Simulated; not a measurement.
Crystal: Ti3Se.

```
Se Ti
1.0
     3.19745    0.00000    0.00000
    -1.59872    2.76907    0.00000
     0.00000    0.00000    7.94275
Se Ti
1 3
Direct
  0.00000 0.00000 0.00000
  0.66667 0.33333 0.50000
  0.33333 0.66667 0.77290
  0.33333 0.66667 0.22710
```

The cell comes from a database or a generator and needn't be the stable form of this composition.

Base run:

| Property | Result |
| --- | --- |
| Program | unnamed code |
| Functional | PBE |
| Potentials or basis | built-in PAW |
| Cutoff | 420 eV (not typed: the program's choice for these potentials) |
| k mesh | 10 × 10 × 4 |
| Occupations | fermi-dirac, width 0.05 eV |
| Spin | no spin polarisation |
| Hubbard terms | Ti d U = 8 eV |

Its results: band gap on the k mesh none (metal or under the smearing width); pressure 28.9 GPa; largest force 0.273 eV/Å.

Q: The run is repeated on the same cell with these changes: hubbard terms from Ti d U = 8 eV to Ti d U = 1 eV. What comes out?

A: Band gap on the k mesh none (metal or under the smearing width); pressure 1.2 GPa; largest force 0.033 eV/Å.

Caveats: U without spin polarisation on a metal has little footing; the pressure on the cell as given is tens of GPa (some runs).

Of two timed runs behind this (PBE+U band structure; inputs of 4 atoms), the shorter needed 12 s of wall time and the longer 17 s, on 2 threads of Intel Xeon Platinum 8375C (Ice Lake). Launch command: `dft run input.yaml --threads 2 --pin off --max-ram 5632MiB --backend cpu --events-out ev --progress --plain --runs-dir out`. The hosts were shared with other jobs. The program was a development build.
